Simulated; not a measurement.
# [CrS4]2-: single points with varied inputs

How do the results and run time of [CrS4]2- respond when the settings are drawn wide?

The runs use an electronic-structure code, Gaussian basis; the settings change from run to run.

**1. The relaxed structure**

An earlier PBE-D4/def2-SVPD relaxation fixed the geometry.

5 atoms, charge -2, spin multiplicity 1.

Atoms are counted from 1 here; the program's logs count them from 0.

Bond lengths: Cr1–S2 2.101 Å, Cr1–S3 2.101 Å, Cr1–S4 2.101 Å, Cr1–S5 2.101 Å. Angles: S2–Cr1–S3 109.5°, S2–Cr1–S4 109.6°, S2–Cr1–S5 109.5°, S3–Cr1–S4 109.5°, S3–Cr1–S5 109.5°, S4–Cr1–S5 109.3°.

**2. RPA/STO-3G**

Options: unrestricted orbitals, the search for lower states set to off.

Contents of in.yaml:

```yaml
crystal:
  periodic: [false, false, false]
  atoms:
    - {symbol: Cr, position_ang: [0.000909, 0.000696, 0.000739]}
    - {symbol: S, position_ang: [0.010920, -0.018410, 2.101928]}
    - {symbol: S, position_ang: [1.978137, 0.009973, -0.710246]}
    - {symbol: S, position_ang: [-0.999494, 1.717898, -0.682194]}
    - {symbol: S, position_ang: [-0.990472, -1.710167, -0.710218]}
basis:
  gaussian: {orbitals: STO-3G}
total_charge: -2
magnetization: {spin_polarized: true, initial_magnetization: 0}
hamiltonian: {xc: {name: PBE}}
correlation: {method: rpa}
scf: {lower_state_search: off}
```

On the command line:

```sh
dft run in.yaml --threads 4 --pin off --events-out ev --progress --plain --max-ram 3916MiB
```

Log:

```text
Functional definition: PBE
  name "PBE"
  cite "Perdew, Burke & Ernzerhof, Phys. Rev. Lett. 77, 3865 (1996) doi:10.1103/PhysRevLett.77.3865"
  parent pbe
  parameter kappa = 0.804
  parameter beta = 0.06672455060314922
  exchange = pbe_x(kappa = kappa, mu = beta*pi^2/3)
  correlation = pbe_c(beta = beta)
these checks for a lower state are left out or cut short: stability, starts, cluster_reference, orbital_swaps, neighbouring_geometries, increment
640 factors; integrals over basis functions are off by at most 1.5e-4 eV
mean field evaluation 1: about -70864.0887 eV, gradient 9.9e1 eV
mean field evaluation 2: about -70864.0845 eV, gradient 9.9e1 eV
mean field evaluation 4: about -70862.7625 eV, gradient 9.7e1 eV
mean field evaluation 8: about -70928.2511 eV, gradient 7.2e1 eV
mean field evaluation 16: about -70952.8214 eV, gradient 3.0e-6 eV
mean field -70952.82139074 eV, -2607.4680925600 hartree, gradient 9.5e-6 eV, S^2 0.000000; 0 other end points of the search recorded, 0 dependent functions left out
25 core orbitals not correlated: weight in the atoms' cores, before any rotation towards them, 0.999 or more for the frozen orbitals, at most 0.000 for the correlated occupied ones
reference -70872.25815453 eV, -2604.5074482370 hartree; 20, 20 occupied and 9, 9 virtual orbitals, 640 factors
Total energy: -70892.57530704 eV, -2605.2540898205 hartree
Checks for a lower state left out: stability, starts, cluster_reference, orbital_swaps, neighbouring_geometries, increment
```

Run time: 1.2 s. Hardware: 4 threads of Arm Neoverse V2, shared host.

⟨S²⟩ 0.000.

**3. BHLYP/cc-pVTZ-DK**

This run has atoms shaken by 0.03 Å, D4 dispersion.

Contents of in.yaml:

```yaml
crystal:
  periodic: [false, false, false]
  atoms:
    - {symbol: Cr, position_ang: [-0.037738, 0.008713, 0.049810]}
    - {symbol: S, position_ang: [-0.033874, -0.063279, 2.098207]}
    - {symbol: S, position_ang: [1.973669, 0.042012, -0.681724]}
    - {symbol: S, position_ang: [-1.007797, 1.740619, -0.656899]}
    - {symbol: S, position_ang: [-1.046960, -1.672586, -0.678547]}
basis:
  gaussian: {orbitals: cc-pVTZ-DK}
total_charge: -2
hamiltonian: {xc: {name: BHLYP}, dispersion: d4}
scf: {omitted_lower_state_checks: [starts]}
```

Same command.

Log:

```text
Functional definition: BHLYP
  name "BHLYP"
  cite "Becke, J. Chem. Phys. 98, 1372 (1993) doi:10.1063/1.464304"
  cite "Becke, Phys. Rev. A 38, 3098 (1988) doi:10.1103/PhysRevA.38.3098"
  cite "Lee, Yang & Parr, Phys. Rev. B 37, 785 (1988) doi:10.1103/PhysRevB.37.785"
  parameter a = 0.5
  exchange = (1 - a)*b88_x + a*exact_x
  correlation = lyp_c
these checks for a lower state are left out or cut short: starts
2004 factors; their error is unknown
mean field evaluation 1: about -72009.9076 eV, gradient 1.5e2 eV
mean field evaluation 2: about -71315.0625 eV, gradient 7.3e2 eV
mean field evaluation 4: about -71749.1533 eV, gradient 4.6e2 eV
mean field evaluation 8: about -72055.0587 eV, gradient 4.8e-1 eV
mean field -72055.05885021 eV, -2647.9745720722 hartree, gradient 1.3e-5 eV, S^2 0.000000; 0 other end points of the search recorded, 0 dependent functions left out
reference -72055.05903308 eV, -2647.9745787926 hartree; 45, 45 occupied and 159, 159 virtual orbitals, 2004 factors
Total energy: -72055.63759247 eV, -2647.9958404578 hartree
Relativity: scalar
Checks for a lower state left out: starts
```

Wall time 7 s (4 threads of Arm Neoverse V2, shared host); peak memory 0.68 GiB.

**4. CAM-B3LYP/pcseg-2**

This run has a point charge of -1.00 e beside it.

Contents of in.yaml:

```yaml
crystal:
  periodic: [false, false, false]
  atoms:
    - {symbol: Cr, position_ang: [0.000909, 0.000696, 0.000739]}
    - {symbol: S, position_ang: [0.010920, -0.018410, 2.101928]}
    - {symbol: S, position_ang: [1.978137, 0.009973, -0.710246]}
    - {symbol: S, position_ang: [-0.999494, 1.717898, -0.682194]}
    - {symbol: S, position_ang: [-0.990472, -1.710167, -0.710218]}
basis:
  gaussian: {orbitals: pcseg-2, point_charges: [{charge: -1.00, position_ang: [6.666, -0.684, -0.750]}]}
total_charge: -2
hamiltonian: {xc: {name: CAM-B3LYP}}
scf: {omitted_lower_state_checks: [starts]}
```

Same command.

Log, cut to the lines that bear on the results:

```text
Functional definition: CAM-B3LYP
  name "CAM-B3LYP"
  cite "Yanai, Tew & Handy, Chem. Phys. Lett. 393, 51 (2004) doi:10.1016/j.cplett.2004.06.011"
  cite "Iikura, Tsuneda, Yanai & Hirao, J. Chem. Phys. 115, 3540 (2001) doi:10.1063/1.1383587"
  cite "Becke, Phys. Rev. A 38, 3098 (1988) doi:10.1103/PhysRevA.38.3098"
  cite "Lee, Yang & Parr, Phys. Rev. B 37, 785 (1988) doi:10.1103/PhysRevB.37.785"
  cite "Vosko, Wilk & Nusair, Can. J. Phys. 58, 1200 (1980) doi:10.1139/p80-159"
[...]
  # Exact exchange under (alpha + beta erf(omega r))/r, Becke's under what is left of 1/r.
[...]
1544 factors; their error is unknown
244 factors; integrals over basis functions are off by at most 2.2e-5 eV
[...]
mean field -71766.20856584 eV, -2637.3595199113 hartree, gradient 5.8e-5 eV, S^2 0.000000; 0 other end points of the search recorded, 0 dependent functions left out
reference -71766.20867973 eV, -2637.3595240969 hartree; 45, 45 occupied and 147, 147 virtual orbitals, 1544 factors
Total energy: -71766.20867973 eV, -2637.3595240969 hartree
Checks for a lower state left out: starts
```

Run time: 5.5 s. Hardware: 4 threads of Arm Neoverse V2, shared host; peak memory 0.6 GiB.

**5. All runs side by side**

| level | charge | multiplicity | geometry | functions | energy (eV) | time |
| --- | --- | --- | --- | --- | --- | --- |
| RPA/STO-3G | -2 | 1 | relaxed | 54 | -70892.575 | 1.2 s |
| BHLYP/cc-pVTZ-DK | -2 | 1 | shaken | 204 | -72055.638 | 7 s |
| CAM-B3LYP/pcseg-2 | -2 | 1 | relaxed, point charge | 192 | -71766.209 | 5.5 s |

**6. Summary of results**

| quantity | value |
| --- | --- |
| runs | 3 |
| quickest | RPA/STO-3G, 1.2 s |
| slowest | BHLYP/cc-pVTZ-DK, 7 s |

What this shows: The runs differ in state or geometry as well as level, so their energies can't be set against each other. Run time spans a factor of 6, from RPA/STO-3G to BHLYP/cc-pVTZ-DK. The jobs differ in tasks and options as well as level.

A small anion of this charge may not be bound in the gas phase; the finite basis can hold electrons that would leave.
